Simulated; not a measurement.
**SnO: Cu on a Sn site**

Aim: put Cu on a Sn site into a supercell of SnO, relax it, and see where its spin, its levels and any extra charge sit.

Method: DFT PBE, scalar-relativistic, plane waves, PAW.

### Step 1. The structure to begin with

Symmetry: Cmce, No. 64, orthorhombic system. Conventional cell: a = 5.474 Å, b = 5.476 Å, c = 10.222 Å, α = 90.00°, β = 90.00°, γ = 90.00°. Sn (site symmetry m) has 4 O at 2.25 to 2.26 Å as nearest neighbours. Around O (site symmetry 2) lie 4 Sn at 2.25 to 2.26 Å.

Structure file:

```
Sn O
1.0
   -10.94765    0.00000    0.00000
     0.00000  -10.95118    0.00000
     0.00000    5.47559   10.22196
Sn O
32 32
Direct
  0.00000 0.30020 0.86386
  0.00000 0.80020 0.86386
  0.75000 0.05020 0.86386
  0.75000 0.55020 0.86386
  0.50000 0.80020 0.86386
  0.50000 0.30020 0.86386
  0.25000 0.55020 0.86386
  0.25000 0.05020 0.86386
  0.00000 0.19980 0.13614
  0.00000 0.69980 0.13614
  0.75000 0.94980 0.13614
  0.75000 0.44980 0.13614
  0.50000 0.69980 0.13614
  0.50000 0.19980 0.13614
  0.25000 0.44980 0.13614
  0.25000 0.94980 0.13614
  0.00000 0.06366 0.36386
  0.00000 0.56366 0.36386
  0.75000 0.81366 0.36386
  0.75000 0.31366 0.36386
  0.50000 0.56366 0.36386
  0.50000 0.06366 0.36386
  0.25000 0.31366 0.36386
  0.25000 0.81366 0.36386
  0.00000 0.43634 0.63614
  0.00000 0.93634 0.63614
  0.75000 0.18634 0.63614
  0.75000 0.68634 0.63614
  0.50000 0.93634 0.63614
  0.50000 0.43634 0.63614
  0.25000 0.68634 0.63614
  0.25000 0.18634 0.63614
  0.87500 0.13097 0.25000
  0.87500 0.63097 0.25000
  0.62500 0.88097 0.25000
  0.62500 0.38097 0.25000
  0.37500 0.63097 0.25000
  0.37500 0.13097 0.25000
  0.12500 0.38097 0.25000
  0.12500 0.88097 0.25000
  0.87500 0.11903 0.75000
  0.87500 0.61903 0.75000
  0.62500 0.86903 0.75000
  0.62500 0.36903 0.75000
  0.37500 0.61903 0.75000
  0.37500 0.11903 0.75000
  0.12500 0.36903 0.75000
  0.12500 0.86903 0.75000
  0.87500 0.36903 0.75000
  0.87500 0.86903 0.75000
  0.62500 0.11903 0.75000
  0.62500 0.61903 0.75000
  0.37500 0.86903 0.75000
  0.37500 0.36903 0.75000
  0.12500 0.61903 0.75000
  0.12500 0.11903 0.75000
  0.87500 0.88097 0.25000
  0.87500 0.38097 0.25000
  0.62500 0.63097 0.25000
  0.62500 0.13097 0.25000
  0.37500 0.38097 0.25000
  0.37500 0.88097 0.25000
  0.12500 0.13097 0.25000
  0.12500 0.63097 0.25000
```

The runs take a perfect supercell of 64 atoms; the defect goes to fractional position (0.000, 0.300, 0.864).

### Step 2. The perfect supercell

input.yaml reads:

```yaml
crystal:
  lattice:
    - [-10.947648, 0.0, 0.0]
    - [0.0, -10.951184, 0.0]
    - [0.0, 5.475592, 10.22196]
  atoms:
    - { symbol: Sn, position: [0.0, 0.300202, 0.863858] }
    - { symbol: Sn, position: [0.0, 0.800202, 0.863857] }
    - { symbol: Sn, position: [0.75, 0.050202, 0.863858] }
    - { symbol: Sn, position: [0.75, 0.550202, 0.863858] }
    - { symbol: Sn, position: [0.5, 0.800202, 0.863858] }
    - { symbol: Sn, position: [0.5, 0.300202, 0.863858] }
    - { symbol: Sn, position: [0.25, 0.550202, 0.863857] }
    - { symbol: Sn, position: [0.25, 0.050202, 0.863858] }
    - { symbol: Sn, position: [0.0, 0.199797, 0.136141] }
    - { symbol: Sn, position: [0.0, 0.699798, 0.136142] }
    - { symbol: Sn, position: [0.75, 0.949798, 0.136142] }
    - { symbol: Sn, position: [0.75, 0.449798, 0.136142] }
    - { symbol: Sn, position: [0.5, 0.699798, 0.136142] }
    - { symbol: Sn, position: [0.5, 0.199798, 0.136142] }
    - { symbol: Sn, position: [0.25, 0.449797, 0.136141] }
    - { symbol: Sn, position: [0.25, 0.949798, 0.136142] }
    - { symbol: Sn, position: [0.0, 0.063656, 0.363859] }
    - { symbol: Sn, position: [0.0, 0.563656, 0.363858] }
    - { symbol: Sn, position: [0.75, 0.813656, 0.363858] }
    - { symbol: Sn, position: [0.75, 0.313656, 0.363859] }
    - { symbol: Sn, position: [0.5, 0.563656, 0.363859] }
    - { symbol: Sn, position: [0.5, 0.063656, 0.363858] }
    - { symbol: Sn, position: [0.25, 0.313656, 0.363858] }
    - { symbol: Sn, position: [0.25, 0.813656, 0.363859] }
    - { symbol: Sn, position: [0.0, 0.436344, 0.636142] }
    - { symbol: Sn, position: [0.0, 0.936344, 0.636142] }
    - { symbol: Sn, position: [0.75, 0.186344, 0.636142] }
    - { symbol: Sn, position: [0.75, 0.686344, 0.636142] }
    - { symbol: Sn, position: [0.5, 0.936344, 0.636142] }
    - { symbol: Sn, position: [0.5, 0.436344, 0.636142] }
    - { symbol: Sn, position: [0.25, 0.686344, 0.636142] }
    - { symbol: Sn, position: [0.25, 0.186344, 0.636142] }
    - { symbol: O, position: [0.875, 0.130972, 0.25] }
    - { symbol: O, position: [0.875, 0.630972, 0.25] }
    - { symbol: O, position: [0.625, 0.880972, 0.25] }
    - { symbol: O, position: [0.625, 0.380972, 0.25] }
    - { symbol: O, position: [0.375, 0.630972, 0.25] }
    - { symbol: O, position: [0.375, 0.130972, 0.25] }
    - { symbol: O, position: [0.125, 0.380972, 0.25] }
    - { symbol: O, position: [0.125, 0.880972, 0.25] }
    - { symbol: O, position: [0.875, 0.119028, 0.75] }
    - { symbol: O, position: [0.875, 0.619028, 0.75] }
    - { symbol: O, position: [0.625, 0.869028, 0.75] }
    - { symbol: O, position: [0.625, 0.369028, 0.75] }
    - { symbol: O, position: [0.375, 0.619028, 0.75] }
    - { symbol: O, position: [0.375, 0.119028, 0.75] }
    - { symbol: O, position: [0.125, 0.369028, 0.75] }
    - { symbol: O, position: [0.125, 0.869028, 0.75] }
    - { symbol: O, position: [0.875, 0.369028, 0.75] }
    - { symbol: O, position: [0.875, 0.869028, 0.75] }
    - { symbol: O, position: [0.625, 0.119028, 0.75] }
    - { symbol: O, position: [0.625, 0.619028, 0.75] }
    - { symbol: O, position: [0.375, 0.869028, 0.75] }
    - { symbol: O, position: [0.375, 0.369028, 0.75] }
    - { symbol: O, position: [0.125, 0.619028, 0.75] }
    - { symbol: O, position: [0.125, 0.119028, 0.75] }
    - { symbol: O, position: [0.875, 0.880972, 0.25] }
    - { symbol: O, position: [0.875, 0.380972, 0.25] }
    - { symbol: O, position: [0.625, 0.630972, 0.25] }
    - { symbol: O, position: [0.625, 0.130972, 0.25] }
    - { symbol: O, position: [0.375, 0.380972, 0.25] }
    - { symbol: O, position: [0.375, 0.880972, 0.25] }
    - { symbol: O, position: [0.125, 0.130972, 0.25] }
    - { symbol: O, position: [0.125, 0.630972, 0.25] }
basis:
  ecutwfc: 420
  fft_grid_basis: typed
kpoints:
  mp_grid: { grid: [1, 1, 1] }
hamiltonian:
  xc: pbe
  pseudopotentials: { kind: paw }
scf:
  occupations: { method: gaussian, width: 0.05 }
output:
  forces: true
  stress: false
  eigenvalues: true
  bader: false
  write_density: true
  volumetric_format: npy
```

Run with:

```console
$ dft run input.yaml --threads 8 --pin off --max-ram 16384MiB --backend cpu --events-out ev --progress --plain --runs-dir out
```

Standard output (excerpt; [...] marks lines left out):

```text
Warning: the atoms were moved onto the symmetric positions of the space group found under crystal.symmetry.tolerance 1.0e-5 (fractional; no operation is sought that the atoms, as they stand in a round, miss by more than twice it, and no atom is moved by as much as it), and the run uses [...]
Warning: RAYON_NUM_THREADS=8 ignored (pool sized by the plan → 8); use --threads N
[...]
Pseudopotentials: kind: paw
Pseudopotential: Sn, paw, valence charge 14, recommended cutoff 420 eV (normal), Sn.paw
Pseudopotential: O, paw, valence charge 6, recommended cutoff 420 eV (normal), O.paw
Functional definition: PBE
[...]
Crystal: 64 atoms, lattice volume = 1225.508 Å³
Basis set: ecut = 420 eV, 23981 PW (Γ), exchange–correlation on 150×150×160 points (8 copies of the dense FFT grid, shifted against one another)
[...]
k-points: 1
[...]
SCF iter   1: F=—  HF=-210933.499368 eV  |F-HF|=—  |Δ(HF+E_count)|=         —  Δρ=1.98e-3  dr2=6.24e-2  ethr=1.77e-3  ⟨swp⟩=6.0  Hψ=1628  notcnv=0  defer=5
[...]
SCF iter   7: F=-210933.507057 eV  HF=-210933.507057 eV  |F-HF|=2.14e-8  |Δ(HF+E_count)|=   7.10e-7  Δρ=1.50e-6  dr2=3.39e-8  ethr=1.56e-11  ⟨swp⟩=11.0  Hψ=1680  notcnv=0
[...]
SCF converged after 7 iterations
Free energy (F): -210933.507057 eV
[...]
E sigma→0 (E₀):  -210933.507057 eV
Fermi energy:    8.873670 eV
[...]
--- Forces (eV/Å), atoms counted from 1 ---
  atom   1  Sn    -0.00000000    -0.03797188    -0.16503600
  atom   2  Sn    -0.00000000    -0.03797188    -0.16503600
  atom   3  Sn     0.00000000    -0.03797188    -0.16503600
  atom   4  Sn    -0.00000000    -0.03797188    -0.16503600
  atom   5  Sn    -0.00000000    -0.03797188    -0.16503600
  atom   6  Sn    -0.00000000    -0.03797188    -0.16503600
  atom   7  Sn     0.00000000    -0.03797188    -0.16503600
  atom   8  Sn     0.00000000    -0.03797188    -0.16503600
[...]
--- Band table (eV) ---
[...]
```

It took 11 s on 8 threads of Arm Neoverse N1, shared host; peak memory 1.6 GiB.

### Step 3. Relaxing the defect cell

Atoms within 3.2 Å of the site are nudged at random by about 0.03 Å and given small starting moments, so that symmetry and spin can break.

Edit input.yaml of step 2 so:

```diff
@@ -6,3 +6,3 @@
   atoms:
-    - { symbol: Sn, position: [0.0, 0.300202, 0.863858] }
+    - { symbol: Cu, position: [0.0027791165, 0.3073298974, 0.862522232], spin: 0.5 }
     - { symbol: Sn, position: [0.0, 0.800202, 0.863857] }
@@ -46,3 +46,3 @@
     - { symbol: O, position: [0.125, 0.880972, 0.25] }
-    - { symbol: O, position: [0.875, 0.119028, 0.75] }
+    - { symbol: O, position: [0.8715582162, 0.1187834748, 0.7507070716], spin: 0.5 }
     - { symbol: O, position: [0.875, 0.619028, 0.75] }
@@ -52,5 +52,5 @@
     - { symbol: O, position: [0.375, 0.119028, 0.75] }
-    - { symbol: O, position: [0.125, 0.369028, 0.75] }
+    - { symbol: O, position: [0.1232693713, 0.364659478, 0.7475656009], spin: 0.5 }
     - { symbol: O, position: [0.125, 0.869028, 0.75] }
-    - { symbol: O, position: [0.875, 0.369028, 0.75] }
+    - { symbol: O, position: [0.8731255882, 0.3695805319, 0.7504340002], spin: 0.5 }
     - { symbol: O, position: [0.875, 0.869028, 0.75] }
@@ -61,3 +61,3 @@
     - { symbol: O, position: [0.125, 0.619028, 0.75] }
-    - { symbol: O, position: [0.125, 0.119028, 0.75] }
+    - { symbol: O, position: [0.1207190205, 0.1211099859, 0.7508473263], spin: 0.5 }
     - { symbol: O, position: [0.875, 0.880972, 0.25] }
@@ -70,2 +70,4 @@
     - { symbol: O, position: [0.125, 0.630972, 0.25] }
+magnetization:
+  spin_polarized: true
 basis:
@@ -83,5 +85,10 @@
   stress: false
-  eigenvalues: true
+  eigenvalues: false
   bader: false
-  write_density: true
+  write_density: false
   volumetric_format: npy
+  populations: true
+relax:
+  adjacent_minimum: "off"
+  max_steps: 30
+  f_tol: 0.05
```

Run with:

```console
$ dft run input.yaml --threads 8 --pin off --max-ram 16384MiB --backend cpu --events-out ev --progress --plain --runs-dir out
```

Standard output:

```text
settings of this run that can trade accuracy for cost: output.eigenvalues: false. Do not mix this run's numbers with those of runs without the same settings; the input reference describes each key
Warning: RAYON_NUM_THREADS=8 ignored (pool sized by the plan → 8); use --threads N
Engine: dft, aarch64-unknown-linux-gnu
[... 1 set-up line as earlier in the session ...]
Pseudopotential: Cu, paw, valence charge 19, recommended cutoff 420 eV (normal), Cu.paw
[... 3 set-up lines as earlier in the session ...]
  parameter kappa = 0.804
  parameter beta = 0.06672455060314922
  exchange = pbe_x(kappa = kappa, mu = beta*pi^2/3)
  correlation = pbe_c(beta = beta)
Crystal: 64 atoms, lattice volume = 1225.508 Å³
Basis set: ecut = 420 eV, 23981 PW (Γ), exchange–correlation on 150×150×160 points (8 copies of the dense FFT grid, shifted against one another)
Bands: 389, of which v1, the nominal top of the filled ones, is band 323 counted from 1 (322 counted from 0)
Symmetry: 1 space group operations
Space group: P1 (ITA 1), of the structure as read, at distance tolerance 1.1e-4 Å
Magnetic group: BNS 1.1 (UNI 1), of the structure as read, at distance tolerance 1.1e-4 Å
k-points: 1
Non-local potential: Cu, projectors of the file, l = 0: 3, l = 1: 2, l = 2: 3, l = 3: 1
Non-local potential: Sn, projectors of the file, l = 0: 2, l = 1: 2, l = 2: 2, l = 3: 2
Non-local potential: O, projectors of the file, l = 0: 2, l = 1: 2, l = 2: 1
PAW form: soft (Blöchl's): semilocal exchange-correlation on the pseudo side does not see the compensation charge
PAW one-centre angular grid: Cu, 590 points (default); XC on 64 Gauss nodes
PAW one-centre angular grid: Sn, 590 points (default); XC on 64 Gauss nodes
PAW one-centre angular grid: O, 110 points (default); XC on 64 Gauss nodes
Initial density: superposition of atomic densities (chi_scale 0.1, normalization cell, long waves kept (reshape's long-wave potential 0.21 eV rms))
Starting moments: Σ|m| = 2.5 μB on 5 of 64 sites
Initial wavefunctions: pseudopotential atomic-orbital guess
Functional: x = pbe(κ = 0.804, μ = 0.2195149727645171), c = pbe(β = 0.06672455060314922)
SCF iter   1: F=—  HF=-211540.455312 eV  |F-HF|=—  |Δ(HF+E_count)|=         —  Δρ=2.78e-2 (↑2.47e-2 ↓2.78e-2)  dr2=3.56e1  dr2_m=1.02e0  M=0.309 μB ∫|m|=0.879 μB  β_m=0.30  ethr=3.10e-3  ⟨swp⟩=6.0  Hψ=2928  notcnv=0  defer=24
preconditioner: auto → Kerker (q_TF=auto, 2.452 Å⁻¹)  [metal: Δε(μ)=0.028 eV  Ē_g=17.959 eV  σ=0.050 eV  W_gap=0.31  n_scr=306 (ndim 8)  ℏωp=26.8 eV  f_vac=0.001  D(μ)=20.85/eV (n_scr^D=116)]
spin=Collinear: Kerker preconditioning applied to the charge; magnetization (m = ρ↑ − ρ↓) channel mixes plain (no charge-response kernel on spin).
SCF iter   2: F=—  HF=-211536.177957 eV  |F-HF|=—  |Δ(HF+E_count)|=    4.28e0  Δρ=1.80e-2 (↑1.77e-2 ↓1.80e-2)  dr2=1.90e1  dr2_m=5.39e-1  M=0.276 μB ∫|m|=0.752 μB  β_m=0.30  ethr=3.10e-3  ⟨swp⟩=2.0  Hψ=929  notcnv=0  defer=122
SCF iter   3: F=—  HF=-211532.289875 eV  |F-HF|=—  |Δ(HF+E_count)|=    3.89e0  Δρ=1.86e-2 (↑8.25e-3 ↓1.86e-2)  dr2=7.65e0  dr2_m=6.45e-1  M=0.948 μB ∫|m|=1.251 μB  β_m=0.30  ethr=2.95e-3  ⟨swp⟩=3.0  Hψ=1148  notcnv=0  defer=122
SCF iter   4: F=—  HF=-211532.745542 eV  |F-HF|=—  |Δ(HF+E_count)|=   4.56e-1  Δρ=1.50e-2 (↑6.59e-3 ↓1.50e-2)  dr2=5.62e0  dr2_m=4.29e-1  M=0.192 μB ∫|m|=0.522 μB  β_m=0.30  ethr=1.19e-3  ⟨swp⟩=2.0  Hψ=1552  notcnv=0  defer=122
SCF iter   5: F=—  HF=-211531.888549 eV  |F-HF|=—  |Δ(HF+E_count)|=   8.57e-1  Δρ=1.00e-2 (↑4.09e-3 ↓1.00e-2)  dr2=2.13e0  dr2_m=2.22e-1  M=0.170 μB ∫|m|=0.456 μB  β_m=0.30  ethr=8.72e-4  ⟨swp⟩=3.0  Hψ=1274  notcnv=0  defer=118
SCF iter   6: F=—  HF=-211531.686658 eV  |F-HF|=—  |Δ(HF+E_count)|=   2.02e-1  Δρ=5.97e-3 (↑2.93e-3 ↓5.97e-3)  dr2=8.51e-1  dr2_m=1.17e-1  M=0.155 μB ∫|m|=0.384 μB  β_m=0.30  ethr=3.30e-4  ⟨swp⟩=2.0  Hψ=1320  notcnv=0  defer=118
[... 172 lines left out ...]
    - { symbol: O, position: [0.8746511833337273, 0.11883412696793971, 0.7383337186680003] }
    - { symbol: O, position: [0.8752221360767576, 0.6255009181124187, 0.7496670927938405] }
    - { symbol: O, position: [0.6252755366062741, 0.8803247956747735, 0.7592079724751543] }
    - { symbol: O, position: [0.6245429934668434, 0.3770812844288887, 0.7541151502996443] }
    - { symbol: O, position: [0.374534314382123, 0.6295848822269534, 0.7593647911469237] }
    - { symbol: O, position: [0.37513473050001644, 0.12778199024298642, 0.7543407566268165] }
    - { symbol: O, position: [0.12505958897490846, 0.36973926024743886, 0.7384410349838127] }
    - { symbol: O, position: [0.12454292403540061, 0.8744484687237795, 0.7499219605979407] }
    - { symbol: O, position: [0.8746966466612822, 0.36979033539423645, 0.7384157914212874] }
    - { symbol: O, position: [0.8752158152647235, 0.8745813406469483, 0.7499833688522302] }
    - { symbol: O, position: [0.6245107037244976, 0.12786888685936387, 0.7542601033852568] }
    - { symbol: O, position: [0.625278392591058, 0.6296745466309442, 0.7592574753265421] }
    - { symbol: O, position: [0.3745149541366451, 0.8801910559576986, 0.7592112807463512] }
    - { symbol: O, position: [0.37520167145308025, 0.3769003522776682, 0.7540400506943368] }
    - { symbol: O, position: [0.12456029820552633, 0.6254595156541058, 0.7497672305277682] }
    - { symbol: O, position: [0.124979857167317, 0.11878970496047409, 0.7384223058189124] }
    - { symbol: O, position: [0.8752470698614027, 0.8742464685304602, 0.24878983305367727] }
    - { symbol: O, position: [0.874959371456185, 0.3746797748554224, 0.24934669416446972] }
    - { symbol: O, position: [0.6251478234103929, 0.6274056755202304, 0.25468375676017657] }
    - { symbol: O, position: [0.6250339622017271, 0.12730461369364388, 0.25395423453323174] }
    - { symbol: O, position: [0.374598457486841, 0.377763636774367, 0.2549467765712244] }
    - { symbol: O, position: [0.3746677742641505, 0.8771276507617198, 0.2542208835163858] }
    - { symbol: O, position: [0.12445161622372758, 0.1243123640774889, 0.249119291722229] }
    - { symbol: O, position: [0.1248123085124861, 0.6244296379764829, 0.24963991853326117] }
--- Löwdin populations: 64 sites ---
  site symbol       q [e]    m [muB]
     0     Cu     17.9530     0.4817
     1     Sn     13.1758    -0.0017
     2     Sn     13.1686     0.0030
     3     Sn     13.1687     0.0030
     4     Sn     13.1793     0.0000
     5     Sn     13.1790    -0.0017
     6     Sn     13.1687     0.0030
     7     Sn     13.1687     0.0030
     8     Sn     13.1756    -0.0003
     9     Sn     13.1758    -0.0003
    10     Sn     13.1705    -0.0003
    11     Sn     13.1701    -0.0004
    12     Sn     13.1700    -0.0002
    13     Sn     13.1700    -0.0002
    14     Sn     13.1701    -0.0004
    15     Sn     13.1705    -0.0003
    16     Sn     13.1707    -0.0001
    17     Sn     13.1796    -0.0007
    18     Sn     13.1749     0.0012
    19     Sn     13.1749     0.0012
    20     Sn     13.1820    -0.0002
    21     Sn     13.1794    -0.0007
    22     Sn     13.1749     0.0012
    23     Sn     13.1750     0.0012
    24     Sn     13.1843    -0.0037
    25     Sn     13.1842    -0.0036
    26     Sn     13.1827    -0.0035
    27     Sn     13.1731    -0.0003
    28     Sn     13.1720    -0.0003
    29     Sn     13.1720    -0.0003
    30     Sn     13.1731    -0.0003
    31     Sn     13.1826    -0.0035
    32      O      6.7589     0.0001
    33      O      6.7609     0.0003
    34      O      6.7591     0.0004
    35      O      6.7588     0.0005
    36      O      6.7588     0.0005
    37      O      6.7591     0.0004
    38      O      6.7609     0.0003
    39      O      6.7589     0.0001
    40      O      6.8024     0.1036
    41      O      6.7566     0.0091
    42      O      6.7608    -0.0001
    43      O      6.7569     0.0090
    44      O      6.7608    -0.0001
    45      O      6.7570     0.0090
    46      O      6.8025     0.1038
    47      O      6.7566     0.0091
    48      O      6.8024     0.1037
    49      O      6.7566     0.0091
    50      O      6.7570     0.0090
    51      O      6.7608    -0.0001
    52      O      6.7608    -0.0001
    53      O      6.7569     0.0090
    54      O      6.7566     0.0091
    55      O      6.8024     0.1036
    56      O      6.7589     0.0001
    57      O      6.7609     0.0003
    58      O      6.7588     0.0006
    59      O      6.7591     0.0004
    60      O      6.7588     0.0005
    61      O      6.7591     0.0004
    62      O      6.7589     0.0001
    63      O      6.7609     0.0003
  spilling = 0.003368 (of n_electrons = 645.000000)
settings of this run that can trade accuracy for cost: output.eigenvalues: false. Do not mix this run's numbers with those of runs without the same settings; the input reference describes each key
```

Wall time 5.8 min (8 threads of Arm Neoverse N1, shared host); peak memory 2.8 GiB.

```csv
step,energy from step 1 (eV),largest force component (eV/Å)
1,0.000,1.716
2,-0.620,0.880
3,-0.745,0.733
4,-0.908,0.525
5,-1.054,0.281
6,-1.121,0.153
7,-1.151,0.066
8,-1.149,0.092
9,-1.155,0.016
```

[end of part 1 of 3]
